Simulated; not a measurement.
# LaSi4Br: a trial structure relaxed, part 2 of 2

Where does this trial cell of LaSi4Br go when cell and atoms are let free?

DFT PBE, scalar-relativistic, plane waves, PAW. The steps go on from the part before.

### 4 Final relaxation

The end of the coarse run is made exact in the group found at a tolerance of 0.06 Å and reduced to its primitive cell.

input.yaml

```yaml
crystal:
  lattice:
    - [4.8313219523, 0.0, 0.0]
    - [0.0, 4.8313219523, 0.0]
    - [0.0, 0.0, 7.2282702927]
  atoms:
    - { symbol: La, position: [0.0, 0.0, 0.0] }
    - { symbol: Si, position: [0.5, 0.5, 0.8477787898] }
    - { symbol: Si, position: [0.5, 0.5, 0.1522212102] }
    - { symbol: Si, position: [0.5, 0.0, 0.5] }
    - { symbol: Si, position: [0.0, 0.5, 0.5] }
    - { symbol: Br, position: [0.5, 0.5, 0.5] }
basis:
  ecutwfc: 420
kpoints:
  mp_grid: { grid: [8, 8, 6] }
hamiltonian:
  xc: pbe
scf:
  occupations: { method: gaussian, width: 0.1 }
output:
  forces: true
  stress: true
  eigenvalues: true
relax:
  adjacent_minimum: "off"
  f_tol: 0.01
  max_steps: 80
  cell: { stress_tol: 0.05 }
```

On the command line:

```console
$ dft run input.yaml --threads 1 --pin off --max-ram 2048MiB --backend cpu --events-out ev --progress --plain --runs-dir out
```

Log (excerpt; [...] marks lines left out):

```text
Warning: RAYON_NUM_THREADS=1 ignored (pool sized by the plan → 1); use --threads N
[...]
Pseudopotentials: kind: paw
Pseudopotential: La, paw, valence charge 11, recommended cutoff 420 eV (normal), La.paw
Pseudopotential: Si, paw, valence charge 4, recommended cutoff 420 eV (normal), Si.paw
Pseudopotential: Br, paw, valence charge 7, recommended cutoff 420 eV (normal), Br.paw
Functional definition: PBE
[...]
Crystal: 6 atoms, lattice volume = 168.720 Å³
Basis set: ecut = 420 eV, 3293 PW (Γ), exchange–correlation on 72×72×100 points (8 copies of the dense FFT grid, shifted against one another)
Bands: 23, of which v1, the nominal top of the filled ones, is band 17 counted from 1 (16 counted from 0)
Symmetry: 16 space group operations
Space group: P4/mmm (ITA 123), of the structure as read, at distance tolerance 5.5e-5 Å
k-points: 60 of 384
[...]
        0.011278       0.000000       0.000000
        0.000000       0.011278       0.000000
        0.000000       0.000000      -0.035511
  P = ⅓ Tr σ = -0.0043 GPa (-0.043 kbar)
--- Band table (eV; the first three rows and the last of 60) ---
[... band rows left out ...]
[...]
--- Relaxed structure (3 steps of the walk, 3 accepted, 1 SCFs on fresh bases) ---
  F+E_penalty+E_count = -11570.45002507 eV   max|allowed force component| = 8.443e-3 eV/Å   (the final SCF, on the basis selected at the relaxed cell)
  cell:  # Å, volume = 167.4118 Å³
    - [4.820925566929277, 4.209763445171336e-35, 0.0]
    - [4.209763445171336e-35, 4.820925566929277, 0.0]
    - [0.0, 0.0, 7.203196055444378]
  atoms:
    - { symbol: La, position: [2.6731326805670638e-36, -2.3357470024372404e-37, 0.0] }
    - { symbol: Si, position: [0.5, 0.5, 0.8471293393863714] }
    - { symbol: Si, position: [0.5, 0.5, 0.15287066061362853] }
    - { symbol: Si, position: [0.5, 7.785823341457553e-38, 0.4999999999999999] }
    - { symbol: Si, position: [-1.531211923819968e-36, 0.5, 0.4999999999999999] }
    - { symbol: Br, position: [0.5, 0.5, 0.4999999999999999] }
```

It took 94 s on 1 thread of AMD EPYC 7R43 (Zen 3), shared host; peak memory 0.6 GiB.

Relaxation path:

| step | E - E(step 1) (eV/cell) | largest force component (eV/Å) | pressure (GPa) | volume (Å³) |
| --- | --- | --- | --- | --- |
| 1 | 0.0000 | 0.0614 | -0.24 | 168.72 |
| 2 | -0.0011 | 0.0192 | -0.09 | 167.89 |
| 3 | -0.0014 | 0.0084 | 0.00 | 167.41 |
| 4 | -0.0013 | 0.0084 | 0.00 | 167.41 |

Step 1 is the start. Step 4 repeats the geometry before it on a plane-wave basis chosen anew for that cell, so its energy need not be comparable with the rows above.

|  | before | after | change |
| --- | --- | --- | --- |
| a (Å) | 4.831 | 4.821 | -0.2 % |
| b (Å) | 4.831 | 4.821 | -0.2 % |
| c (Å) | 7.228 | 7.203 | -0.3 % |
| volume (Å³/atom) | 28.12 | 27.90 | -0.8 % |
| shortest distance (Å) | 2.201 | 2.202 | +0.1 % |
| space group (0.01 Å) | P4/mmm | P4/mmm | same |

Forces and stress were held to the start's 16 operations: a distortion of lower symmetry was not tested.

### 5 Changing settings: ecutwfc 500 eV, mp_grid.shift [0.5, 0.5, 0.5], eigensolver.kind davidson

input.yaml

```yaml
crystal:
  lattice:
    - [4.8209255669, 0.0, 0.0]
    - [0.0, 4.8209255669, 0.0]
    - [0.0, 0.0, 7.2031960554]
  atoms:
    - { symbol: La, position: [0.0, 0.0, 0.0] }
    - { symbol: Si, position: [0.5, 0.5, 0.8471293394] }
    - { symbol: Si, position: [0.5, 0.5, 0.1528706606] }
    - { symbol: Si, position: [0.5, 0.0, 0.5] }
    - { symbol: Si, position: [0.0, 0.5, 0.5] }
    - { symbol: Br, position: [0.5, 0.5, 0.5] }
basis:
  ecutwfc: "500 eV"
kpoints:
  mp_grid: { grid: [8, 8, 6], shift: [0.5, 0.5, 0.5] }
hamiltonian:
  xc: pbe
scf:
  occupations: { method: gaussian, width: 0.1 }
  eigensolver: { kind: davidson }
output:
  forces: true
  eigenvalues: true
  stress: true
```

On the command line:

```console
$ dft run input.yaml --threads 1 --pin off --max-ram 2048MiB --backend cpu --events-out ev --progress --plain --runs-dir out
```

Log (excerpt; [...] marks lines left out):

```text
Warning: RAYON_NUM_THREADS=1 ignored (pool sized by the plan → 1); use --threads N
[...]
[... 5 set-up lines as earlier in the session ...]
[...]
Crystal: 6 atoms, lattice volume = 167.412 Å³
Basis set: ecut = 500 eV, 4251 PW (Γ), exchange–correlation on 72×72×108 points (8 copies of the dense FFT grid, shifted against one another)
Bands: 23, of which v1, the nominal top of the filled ones, is band 17 counted from 1 (16 counted from 0)
[... 2 set-up lines as earlier in the session ...]
k-points: 30 of 384
[...]
SCF iter  10: F=-11570.494186 eV  HF=-11570.494186 eV  |F-HF|=2.58e-8  |Δ(HF+E_count)|=   3.15e-7  Δρ=2.86e-6  dr2=3.44e-8  ethr=2.58e-10  ⟨swp⟩=5.9  Hψ=3700  notcnv=0
[...]
SCF converged after 10 iterations
Free energy (F): -11570.494186 eV
[...]
E sigma→0 (E₀):  -11570.485629 eV
Entropy (-TS):   -0.017112 eV (-2.852 meV/atom)
Fermi energy:    6.205000 eV
[...]
--- Forces (eV/Å), atoms counted from 1 ---
  atom   1  La     0.00000000     0.00000000     0.00000000
  atom   2  Si     0.00000000     0.00000000     0.08268027
  atom   3  Si    -0.00000000     0.00000000    -0.08268027
  atom   4  Si    -0.00000000    -0.00000000    -0.00000000
  atom   5  Si     0.00000000     0.00000000     0.00000000
  atom   6  Br     0.00000000    -0.00000000    -0.00000000
[...]
--- Stress (GPa, compression-positive) ---
       -0.416640      -0.000000       0.000000
       -0.000000      -0.416640       0.000000
        0.000000       0.000000       1.783869
  P = ⅓ Tr σ = 0.3169 GPa (3.169 kbar)
--- Band table (eV; the first three rows and the last of 30) ---
[... band rows left out ...]
[...]
```

Wall time 23 s (1 thread of AMD EPYC 7R43 (Zen 3), shared host); peak memory 0.51 GiB.

| run | ending | energy change | pressure (GPa) | gap (eV) | force (eV/Å) | cycles | time |
| --- | --- | --- | --- | --- | --- | --- | --- |
| step 4 | converged | 0 | 0.0 | 0.00 | 0.01 | - | 94 s |
| variant | converged | -7.4 meV/atom | 0.3 | 0.00 | 0.08 | 10 | 23 s |

Changing the cutoff, k-point mesh and solver moves the energy by -7.4 meV/atom, and the pressure goes from 0.0 to 0.3 GPa and the largest force goes from 0.01 to 0.08 eV/Å. More than one kind of setting changed, and this run alone doesn't tell their shares apart.

### 6 Outcome

The summary covers parts 1 to 2. Changes of volume or cell count from the first structure of part 1.

```
                              quantity                                                                      value
symmetry at the end (tolerance 0.05 Å)                                               space group P4/mmm (No. 123)
                     conventional cell  a = 4.821 Å, b = 4.821 Å, c = 7.203 Å, α = 90.00°, β = 90.00°, γ = 90.00°
                                volume                                                              27.90 Å³/atom
              energy over the elements                                                              +1.01 eV/atom
                       gap on the mesh                                                               none (metal)
```

**Reading.** The space group P4/mmm (No. 123) is kept, and the volume per atom grows by 64.0 % from the first guess. The formation energy is positive, so the separate elements lie lower. No finished test with a distortion of lower symmetry is shown, so the end may be a saddle point. The runs treat La without spin-orbit coupling.
